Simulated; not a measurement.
# CH5BGaNS: single points with varied inputs, part 2 of 2

Gaussian basis; the settings change from run to run. Earlier steps stand in the parts before.

### 7 wB97X/def2-SVP

Options: high accuracy.

Contents of in.yaml:

```yaml
crystal:
  periodic: [false, false, false]
  atoms:
    - {symbol: Ga, position_ang: [-1.861001, 0.880046, -0.183568]}
    - {symbol: N, position_ang: [-0.375287, 0.186133, -1.043177]}
    - {symbol: B, position_ang: [0.736256, -0.343951, -0.396184]}
    - {symbol: C, position_ang: [1.388897, -0.663359, 0.951282]}
    - {symbol: S, position_ang: [2.325503, -1.093099, -0.612079]}
    - {symbol: H, position_ang: [-1.825276, 0.850515, 1.371457]}
    - {symbol: H, position_ang: [-2.991884, 1.420628, -1.113182]}
    - {symbol: H, position_ang: [-0.358082, 0.186021, -2.053065]}
    - {symbol: H, position_ang: [1.868351, 0.109378, 1.546004]}
    - {symbol: H, position_ang: [1.092523, -1.532302, 1.532492]}
basis:
  gaussian: {orbitals: def2-SVP}
hamiltonian: {xc: {name: wB97X}}
accuracy: high
output: {forces: true}
```

Command:

```bash
$ dft run in.yaml --threads 2 --pin off --events-out ev --progress --plain --max-ram 32768MiB --backend cpu
```

Output, cut to the lines that bear on the results:

```text
Functional definition: wB97X
  name "wB97X"
  cite "Chai & Head-Gordon, J. Chem. Phys. 128, 084106 (2008) doi:10.1063/1.2834918"
  cite "Becke, J. Chem. Phys. 107, 8554 (1997) doi:10.1063/1.475007"
[...]
  # The coefficients of nought are those of the uniform gas.
[...]
      + exact_x_lr(omega)
[...]
      + integral(e_c_pw_opposite_spin*poly(b97_u_opposite, 1, cos1, cos2, cos3, cos4))
2634 factors; integrals over basis functions are off by at most 1.0e-8 eV
462 factors; integrals over basis functions are off by at most 2.1e-9 eV
[...]
mean field -66487.37057318 eV, -2443.3658018061 hartree, gradient 2.8e-8 eV, S^2 0.000000; 0 other end points of the search recorded, 0 dependent functions left out
[...]
reference -66487.37056974 eV, -2443.3658016794 hartree; 35, 35 occupied and 82, 82 virtual orbitals, 2634 factors
Total energy: -66487.37056974 eV, -2443.3658016794 hartree
Atom 0 at    -1.861001     0.880046    -0.183568 Å, force     0.005885    -0.003529    -0.007957 eV/Å
Atom 1 at    -0.375287     0.186133    -1.043177 Å, force    -0.324559     0.152575     0.105756 eV/Å
Atom 2 at     0.736256    -0.343951    -0.396184 Å, force     0.057827    -0.027633    -0.025387 eV/Å
Atom 3 at     1.388897    -0.663359     0.951282 Å, force     0.156622    -0.072007    -0.242125 eV/Å
Atom 4 at     2.325503    -1.093099    -0.612079 Å, force     0.047105    -0.022290     0.025449 eV/Å
Atom 5 at    -1.825276     0.850515     1.371457 Å, force    -0.014375     0.007323    -0.025915 eV/Å
Atom 6 at    -2.991884     1.420628    -1.113182 Å, force     0.021781    -0.010151     0.032411 eV/Å
Atom 7 at    -0.358082     0.186021    -2.053065 Å, force     0.037575    -0.015359    -0.271264 eV/Å
Atom 8 at     1.868351     0.109378     1.546004 Å, force     0.129253     0.256401     0.206642 eV/Å
Atom 9 at     1.092523    -1.532302     1.532492 Å, force    -0.117114    -0.265330     0.202390 eV/Å
Dipole moment:    -0.501238     0.236890    -0.016543 e Å
```

It took 23 s on 2 threads of AMD EPYC 7R13, shared host; peak memory 0.89 GiB.

Largest force 0.374 eV/Å, dipole 2.66 D.

### 8 r2SCANh/aug-pcseg-2

Options: D4 dispersion, high accuracy.

Edit in.yaml of step 7 so:

```diff
@@ -14,4 +14,4 @@
 basis:
-  gaussian: {orbitals: def2-SVP}
-hamiltonian: {xc: {name: wB97X}}
+  gaussian: {orbitals: aug-pcseg-2}
+hamiltonian: {xc: {name: r2SCANh}, dispersion: d4}
 accuracy: high
```

Command:

```bash
$ dft run in.yaml --threads 2 --pin off --events-out ev --progress --plain --max-ram 32768MiB --backend cuda --devices 0, --max-vram 18GiB
```

Output, cut to the lines that bear on the results:

```text
Functional definition: r2SCANh
  name "r2SCANh"
  cite "Bursch, Neugebauer, Ehlert & Grimme, J. Chem. Phys. 156, 134105 (2022) doi:10.1063/5.0086040"
  cite "Furness, Kaplan, Ning, Perdew & Sun, J. Phys. Chem. Lett. 11, 8208 (2020) doi:10.1021/acs.jpclett.0c02405"
  cite "Furness, Kaplan, Ning, Perdew & Sun, J. Phys. Chem. Lett. 11, 9248 (2020) doi:10.1021/acs.jpclett.0c03077"
  parent r2scan
[...]
5376 factors; integrals over basis functions are off by at most 4.4e-9 eV
[...]
mean field -66498.74362295 eV, -2443.7837536762 hartree, gradient 2.8e-8 eV, S^2 0.000000; 0 other end points of the search recorded, 0 dependent functions left out
[...]
reference -66498.74362537 eV, -2443.7837537649 hartree; 35, 35 occupied and 327, 327 virtual orbitals, 5376 factors
Total energy: -66498.81001862 eV, -2443.7861936720 hartree
Atom 0 at    -1.861001     0.880046    -0.183568 Å, force    -0.056834     0.025774     0.023128 eV/Å
Atom 1 at    -0.375287     0.186133    -1.043177 Å, force    -0.057748     0.027563    -0.015880 eV/Å
Atom 2 at     0.736256    -0.343951    -0.396184 Å, force     0.006913    -0.004553     0.069209 eV/Å
Atom 3 at     1.388897    -0.663359     0.951282 Å, force    -0.123842     0.057482     0.131791 eV/Å
Atom 4 at     2.325503    -1.093099    -0.612079 Å, force     0.087732    -0.040329    -0.113080 eV/Å
Atom 5 at    -1.825276     0.850515     1.371457 Å, force     0.009080    -0.002517    -0.177037 eV/Å
Atom 6 at    -2.991884     1.420628    -1.113182 Å, force     0.133908    -0.063555     0.098288 eV/Å
Atom 7 at    -0.358082     0.186021    -2.053065 Å, force    -0.006191     0.002466     0.084532 eV/Å
Atom 8 at     1.868351     0.109378     1.546004 Å, force    -0.031294    -0.074580    -0.051115 eV/Å
Atom 9 at     1.092523    -1.532302     1.532492 Å, force     0.038277     0.072248    -0.049838 eV/Å
Dipole moment:    -0.483657     0.228368     0.009998 e Å
```

Run time: 17 s. Hardware: 1 × H100 (card shared with other runs) with 2 threads of AMD EPYC 7R13, shared host; peak host memory 1.5 GiB.

Largest force 0.190 eV/Å, dipole 2.57 D.

### 9 wB97/def2-mTZVPP

Options: charge +1, multiplicity 2.

Edit in.yaml of step 8 so:

```diff
@@ -14,5 +14,6 @@
 basis:
-  gaussian: {orbitals: aug-pcseg-2}
-hamiltonian: {xc: {name: r2SCANh}, dispersion: d4}
-accuracy: high
+  gaussian: {orbitals: def2-mTZVPP}
+total_charge: 1
+magnetization: {spin_polarized: true, initial_magnetization: 1}
+hamiltonian: {xc: {name: wB97}}
 output: {forces: true}
```

Command:

```bash
$ dft run in.yaml --threads 2 --pin off --events-out ev --progress --plain --max-ram 32768MiB --backend cpu
```

Output, cut to the lines that bear on the results:

```text
Functional definition: wB97
  name "wB97"
  cite "Chai & Head-Gordon, J. Chem. Phys. 128, 084106 (2008) doi:10.1063/1.2834918"
  cite "Becke, J. Chem. Phys. 107, 8554 (1997) doi:10.1063/1.475007"
[...]
  # The coefficients of nought are those of the uniform gas.
[...]
      + integral(e_c_pw_opposite_spin*poly(b97_u_opposite, 1, cos1, cos2, cos3, cos4))
1425 factors; their error is unknown
493 factors; integrals over basis functions are off by at most 2.5e-5 eV
[...]
mean field -66495.11307700 eV, -2443.6503335732 hartree, gradient 6.9e-6 eV, S^2 0.758792; 2 other end points of the search recorded, 0 dependent functions left out
[...]
reference -66495.11306494 eV, -2443.6503331301 hartree; 35, 34 occupied and 115, 116 virtual orbitals, 1425 factors
Total energy: -66495.11306494 eV, -2443.6503331301 hartree
Atom 0 at    -1.861001     0.880046    -0.183568 Å, force    -1.528172     0.715190     0.618031 eV/Å
Atom 1 at    -0.375287     0.186133    -1.043177 Å, force     2.219476    -1.048095     0.039066 eV/Å
Atom 2 at     0.736256    -0.343951    -0.396184 Å, force    -3.335994     1.572867     0.293723 eV/Å
Atom 3 at     1.388897    -0.663359     0.951282 Å, force    -0.195005     0.099596    -0.889313 eV/Å
Atom 4 at     2.325503    -1.093099    -0.612079 Å, force     1.841266    -0.871757     0.240406 eV/Å
Atom 5 at    -1.825276     0.850515     1.371457 Å, force     0.203146    -0.093575    -0.240146 eV/Å
Atom 6 at    -2.991884     1.420628    -1.113182 Å, force     0.347573    -0.164401     0.106858 eV/Å
Atom 7 at    -0.358082     0.186021    -2.053065 Å, force    -0.026430     0.014532    -0.220727 eV/Å
Atom 8 at     1.868351     0.109378     1.546004 Å, force     0.324804     0.073307     0.027597 eV/Å
Atom 9 at     1.092523    -1.532302     1.532492 Å, force     0.149335    -0.297663     0.024506 eV/Å
Dipole moment:     0.976353    -0.460802    -0.008878 e Å
```

Wall time 37 s (2 threads of AMD EPYC 7R13, shared host); peak memory 0.76 GiB.

Largest force 3.700 eV/Å, ⟨S²⟩ 0.759.

### 10 r2SCAN0/aug-cc-pVTZ

This run has multiplicity 3, D3(BJ) dispersion, relativity set to scalar, the search for lower states set to full.

Edit in.yaml of step 9 so:

```diff
@@ -14,6 +14,5 @@
 basis:
-  gaussian: {orbitals: def2-mTZVPP}
-total_charge: 1
-magnetization: {spin_polarized: true, initial_magnetization: 1}
-hamiltonian: {xc: {name: wB97}}
-output: {forces: true}
+  gaussian: {orbitals: aug-cc-pVTZ}
+magnetization: {spin_polarized: true, initial_magnetization: 2}
+hamiltonian: {xc: {name: r2SCAN0}, dispersion: d3bj, pseudopotentials: {relativity: scalar}}
+scf: {lower_state_search: full}
```

Command:

```bash
$ dft run in.yaml --threads 2 --pin off --events-out ev --progress --plain --max-ram 32768MiB --backend cuda --devices 0, --max-vram 18GiB
```

Output, cut to the lines that bear on the results:

```text
Warning: the engine holds no damping parameters fitted to this dispersion correction and functional, so the run takes those fitted to r2scan0 beside the three-body term, which d3bj leaves out (hamiltonian.dispersion, under Limitations)
Functional definition: r2SCAN0
  name "r2SCAN0"
  cite "Bursch, Neugebauer, Ehlert & Grimme, J. Chem. Phys. 156, 134105 (2022) doi:10.1063/5.0086040"
  cite "Furness, Kaplan, Ning, Perdew & Sun, J. Phys. Chem. Lett. 11, 8208 (2020) doi:10.1021/acs.jpclett.0c02405"
  cite "Furness, Kaplan, Ning, Perdew & Sun, J. Phys. Chem. Lett. 11, 9248 (2020) doi:10.1021/acs.jpclett.0c03077"
  parent r2scan
[...]
1796 factors; their error is unknown
[...]
mean field -66931.19632565 eV, -2459.6760973733 hartree, gradient 1.7e-5 eV, S^2 2.017834; 14 other end points of the search recorded, 0 dependent functions left out
reference -66931.19637354 eV, -2459.6760991334 hartree; 36, 34 occupied and 326, 328 virtual orbitals, 1796 factors
Total energy: -66931.27371865 eV, -2459.6789415136 hartree
Relativity: scalar
```

Wall time 41 s (1 × H100 (card shared with other runs) with 2 threads of AMD EPYC 7R13, shared host); peak host memory 1.1 GiB.

⟨S²⟩ 2.018.

### 11 The runs in one table

```csv
level,charge,multiplicity,geometry,functions,energy (eV),time
wB97X/cc-pVTZ-DK,0,1,shaken,237,-67050.618,12 s
B3LYP5/STO-3G,0,1,relaxed,47,-65715.589,4.5 s
PBE-QIDH/pcseg-2,0,1,relaxed,237,-66474.076,9.5 s
wB97X-V/cc-pVTZ-DK,0,1,relaxed,237,-67042.844,75 s
SPW92/cc-pVTZ-DK,0,1,scaled,237,-66895.715,3 s
wB97X/def2-SVP,0,1,relaxed,117,-66487.371,23 s
r2SCANh/aug-pcseg-2,0,1,relaxed,362,-66498.810,17 s
wB97/def2-mTZVPP,1,2,relaxed,150,-66495.113,37 s
r2SCAN0/aug-cc-pVTZ,0,3,relaxed,362,-66931.274,41 s
```

### 12 Outcome

This closing draws on all 2 parts.

| quantity | value |
| --- | --- |
| runs | 9 |
| quickest | SPW92/cc-pVTZ-DK, 3 s |
| slowest | wB97X-V/cc-pVTZ-DK, 75 s |
| spread of total energies, same state and geometry | 1327.3 eV |
| dipole, same state and geometry | 1.17 to 2.72 D |

**Reading.** wB97X-V/cc-pVTZ-DK took 25 times as long as SPW92/cc-pVTZ-DK. The jobs differ in tasks and options as well as level. Total energies at one charge and spin differ by 1327 eV between levels, so only differences within one level mean anything. Some of these runs are scalar-relativistic and others not, which shifts the totals of all-electron atoms past neon by eV; core potentials, where a basis has them, take the core out of the total altogether. At the PBE0-D4/def2-TZVP geometry and in the same state, runs without warnings or point charges leave forces up to 6.74 eV/Å (B3LYP5/STO-3G). At that geometry and state the dipole changes by 132 % between the lowest and highest value.
